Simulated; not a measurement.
# Ge: sliding across a plane, part 2 of 2

This session takes Ge and sets out to slide the crystal rigidly across a (-1 1 0) plane.

DFT r2SCAN, scalar-relativistic, plane waves, PAW.

## 7. At f = 0.300

File input.yaml:

```yaml
crystal:
  lattice:
    - [0.0, 0.0, -2.8181728456]
    - [-2.573490222, -2.573490222, -1.4090864228]
    - [-10.2939608881, 10.2939608881, -0.8454518537]
  atoms:
    - { symbol: Ge, position: [0.48125, 0.5, 0.0625] }
    - { symbol: Ge, position: [-0.24375, 0.5, 0.8125] }
    - { symbol: Ge, position: [0.33125, 0.5, 0.5625] }
    - { symbol: Ge, position: [-0.09375, 0.5, 0.3125] }
    - { symbol: Ge, position: [-0.05625, 1.0, 0.1875] }
    - { symbol: Ge, position: [0.21875, 1.0, 0.9375] }
    - { symbol: Ge, position: [-0.20625, 1.0, 0.6875] }
    - { symbol: Ge, position: [0.36875, 1.0, 0.4375] }
basis:
  ecutwfc: 500
kpoints:
  mp_grid: { grid: [22, 16, 4] }
hamiltonian:
  xc: r2scan
scf:
  occupations: { method: gaussian, width: 0.15 }
output:
  forces: true
  stress: true
  eigenvalues: true
  write_density: true
  write_potential: true
  elf: true
  volumetric_format: npy
```

Command:

```bash
dft run input.yaml --threads 2 --pin off --max-ram 5120MiB --backend cpu --events-out ev --progress --plain --runs-dir out
```

Standard output:

```text
[... 32 lines left out ...]
SCF 1 converged in 8 iterations: F = -34420.146081 eV  dr2 = 9.36e-8
SCF converged after 8 iterations
Free energy (F): -34420.146081 eV
Harris-Foulkes:  -34420.146081 eV  (|F-HF|=4.90e-8)
Internal energy: -34420.111795 eV  (E = F + TS)
E sigma→0 (E₀):  -34420.128938 eV
Entropy (-TS):   -0.034286 eV (-4.286 meV/atom)
Fermi energy:    10.982750 eV
--- Per-component energies (eV) ---
  E_band       = -973.527494
  E_kinetic    = 884.315090
  E_local      = -17218.613631  (includes V_loc(G=0)·N_el)
  E_nonlocal   = 3342.864380
  E_hartree    = 7551.113974
  E_xc         = -553.054885
  E_vxc        = -544.546061  (∫ρ·V_xc dr)
  E_paw        = -16254.843655  (= ΣΔE_a)
  E_vpaw       = -2570.912411  (= ΣTr[D̂ρ^β])
  E_aug_tail   = 0.000118  (compensation charges beyond the density's cutoff)
  E_vtau       = 31.132155  (kinetic-family band-sum trace: ∫τ·v_τ [+ j·A + Jᵃ·Aᵃ] dr)
  E_ewald      = -12163.207061
  E_core_change = -8.686126  (= ΣΔE_core)
  E_smearing   = -0.034286  (= −TS)
  E_closure    = 0.000000  (closes the sum)
  Σ components = -34420.146081   (vs F -34420.146081, Δ=0.00e0)
--- Forces (eV/Å), atoms counted from 1 ---
  atom   1  Ge     0.00215463     0.16974313     0.18615755
  atom   2  Ge     0.02682432    -0.15950474    -0.09876665
  atom   3  Ge     0.00225239     0.00239418    -0.00611284
  atom   4  Ge    -0.01733738    -0.02913860     0.01478679
  atom   5  Ge    -0.02682432     0.15950474     0.09876665
  atom   6  Ge    -0.00215463    -0.16974313    -0.18615755
  atom   7  Ge     0.01733738     0.02913860    -0.01478679
  atom   8  Ge    -0.00225239    -0.00239418     0.00611284
  max |Σ_I F_I| component: 1.30e-17 eV/Å
--- Stress (GPa, compression-positive) ---
        0.017315      -0.159862      -0.742710
       -0.159862       1.138977       1.812278
       -0.742710       1.812278       0.217445
  P = ⅓ Tr σ = 0.4579 GPa (4.579 kbar)
--- Band table (eV; the first three rows and the last of 708) ---
  k-point 0: bands = ["-14.5065", "-14.4649", "-14.4612", "-14.4202", "-14.4176", "-14.4145", "-14.4107", "-14.4071", "-14.3921", "-14.3892", "-14.3758", "-14.3626", "-14.3624", "-14.3493", "-14.3432", "-14.3390", "-14.3385", "-14.3327", "-14.3113", "-14.2931", "-14.2793", "-14.2793", "-14.2774", "-14.2602", "-14.2567", "-14.2553", "-14.2517", "-14.2384", "-14.2380", "-14.2362", "-14.2354", "-14.2222", "-14.2156", "-14.2155", "-14.2081", "-14.1970", "-14.1760", "-14.1639", "-14.1470", "-14.1122", "-2.9162", "-2.1996", "-2.1756", "-0.0289", "-0.0265", "3.4310", "3.4326", "6.9253", "8.4494", "8.5076", "9.2557", "9.2866", "10.7572", "10.7755", "11.5920", "11.5946", "13.1980", "13.1991", "14.7559", "15.1949", "15.2482", "16.4488", "16.4768", "18.0140", "18.0271", "18.5432", "18.7956", "18.8554"]
  k-point 1: bands = ["-14.5064", "-14.4647", "-14.4613", "-14.4283", "-14.4144", "-14.4118", "-14.4106", "-14.3999", "-14.3921", "-14.3891", "-14.3757", "-14.3672", "-14.3618", "-14.3549", "-14.3519", "-14.3406", "-14.3328", "-14.3174", "-14.3118", "-14.2996", "-14.2875", "-14.2780", "-14.2684", "-14.2595", "-14.2574", "-14.2554", "-14.2512", "-14.2410", "-14.2362", "-14.2358", "-14.2355", "-14.2223", "-14.2219", "-14.2162", "-14.1997", "-14.1962", "-14.1761", "-14.1723", "-14.1408", "-14.1135", "-2.8715", "-2.5043", "-1.7802", "-0.6987", "0.7266", "2.4650", "4.4423", "6.4094", "8.5184", "8.8897", "8.9414", "9.7127", "10.1991", "10.8762", "11.3246", "12.3857", "12.5278", "13.9317", "14.2195", "14.9831", "15.5774", "16.2661", "16.6866", "17.3419", "18.1875", "18.7670", "18.8164", "18.8713"]
  k-point 2: bands = ["-14.5063", "-14.4644", "-14.4615", "-14.4319", "-14.4143", "-14.4114", "-14.4103", "-14.3920", "-14.3894", "-14.3831", "-14.3825", "-14.3744", "-14.3643", "-14.3573", "-14.3547", "-14.3404", "-14.3238", "-14.3166", "-14.3066", "-14.3032", "-14.2949", "-14.2779", "-14.2639", "-14.2582", "-14.2575", "-14.2556", "-14.2495", "-14.2453", "-14.2362", "-14.2356", "-14.2309", "-14.2292", "-14.2215", "-14.2169", "-14.1956", "-14.1897", "-14.1830", "-14.1763", "-14.1361", "-14.1151", "-2.7597", "-2.7066", "-1.2861", "-1.2810", "1.5587", "1.5609", "5.4561", "5.4695", "8.6391", "8.7050", "9.5749", "9.5765", "10.2473", "10.2545", "11.8963", "11.9049", "13.2595", "13.2771", "14.7250", "14.7388", "15.6276", "15.6641", "17.2187", "17.3729", "18.1399", "18.1863", "18.8111", "18.8284"]
  k-point 707: bands = ["-14.4875", "-14.4238", "-14.4199", "-14.4162", "-14.4014", "-14.3982", "-14.3908", "-14.3835", "-14.3694", "-14.3478", "-14.3445", "-14.3435", "-14.3420", "-14.3315", "-14.3265", "-14.3251", "-14.3187", "-14.3153", "-14.3035", "-14.3033", "-14.2919", "-14.2907", "-14.2809", "-14.2749", "-14.2692", "-14.2539", "-14.2504", "-14.2429", "-14.2405", "-14.2212", "-14.2106", "-14.2031", "-14.2028", "-14.1934", "-14.1852", "-14.1754", "-14.1672", "-14.1589", "-14.1483", "-14.1480", "1.8640", "2.4569", "2.4636", "2.8515", "4.4306", "4.5995", "4.8158", "5.2236", "6.7625", "6.9688", "7.6087", "7.6546", "8.4930", "8.8690", "8.8739", "8.8804", "10.2647", "10.3334", "10.8361", "10.9089", "12.9765", "13.1680", "13.2418", "13.9594", "14.1657", "14.5482", "14.6152", "15.2356"]
```

Run time: 3.6 min. Hardware: 2 threads of Intel Xeon 6975P-C (Granite Rapids), shared host; peak memory 4.6 GiB.

Density in a lattice plane of the grid's cell (edges 2.82 and 14.58 Å, at 0.000 of the third edge), which holds Ge.

Values in e/Å³, 12 rows by 6 columns:
```
 1.14 15.04  8.07  0.70  0.26  0.31
 0.09  0.10  0.12  0.10  0.08  0.08
 0.28  0.14  0.13  0.23  0.44  0.51
 1.68  0.34  0.24  0.55  5.63 18.65
 0.11  0.08  0.07  0.09  0.11  0.12
 0.17  0.34  0.52  0.38  0.20  0.13
 0.31  1.78 19.21  7.10  0.55  0.25
 0.09  0.11  0.12  0.12  0.10  0.08
 0.48  0.27  0.14  0.14  0.25  0.45
16.67  1.51  0.30  0.25  0.59  7.90
 0.10  0.13  0.09  0.07  0.09  0.11
 0.29  0.51  0.40  0.21  0.13  0.17
```
Columns run along the first of these edges and rows up along the second, over one cell in 6 and 12 even steps from the bottom left corner. Atoms in the plane (fractional): Ge at (0.94, 0.19), Ge at (0.22, 0.94), Ge at (0.79, 0.69), Ge at (0.37, 0.44).

ELF in the same plane.

Ten even steps from ' ' (0.01) to '@' (0.51):
```
++    ##@@@@
##--==##%%%%
++####++::::
::......::::
%%**==%%%%##
==%%@@##    
**%%##%%++--
**--..--####
..::::::....
##%%##%%##==
%%==  ..##@@
%%##--++##%%
::++####==..
::......::::
##%%++++%%##
  ++@@@@##  
--##@@%%##++
##++--::==##
..::::......
%%%%%%%%++**
```
Columns run along the first of these edges and rows up along the second, over one cell in 6 and 20 even steps from the bottom left corner. Atoms in the plane (fractional): Ge at (0.94, 0.19), Ge at (0.22, 0.94), Ge at (0.79, 0.69), Ge at (0.37, 0.44).

Both are smooth fields of the valence electrons: close to the nuclei they are not physical.

Maxima of ELF outside the ion cores: 0.69 on the Ge–Ge line, 1.3 Å from Ge.

## 8. The scan collected

All points in order; energies are free energies above the reference cell:

```
    f  γ (mJ/m²)  shear traction (GPa)
0.000          0                   0.0
0.100         50                   3.4
0.200        180                   5.5
0.300        338                   5.4
0.400        465                   3.3
```

Not run, since symmetry makes them alike: 0.600 repeats 0.400, 0.800 repeats 0.200. Energy, pressure and gap are the same there.

## 9. Outcome

This closing draws on all 2 parts.

| quantity | value |
| --- | --- |
| highest fault energy sampled | 465 mJ/m² at f = 0.400 |
| largest shear traction sampled | 5.5 GPa |

What this shows: The highest point computed is 465 mJ/m², at f = 0.400; the true top can lie between points. The values are for rigid blocks: relaxation normal to the plane would bring them down.
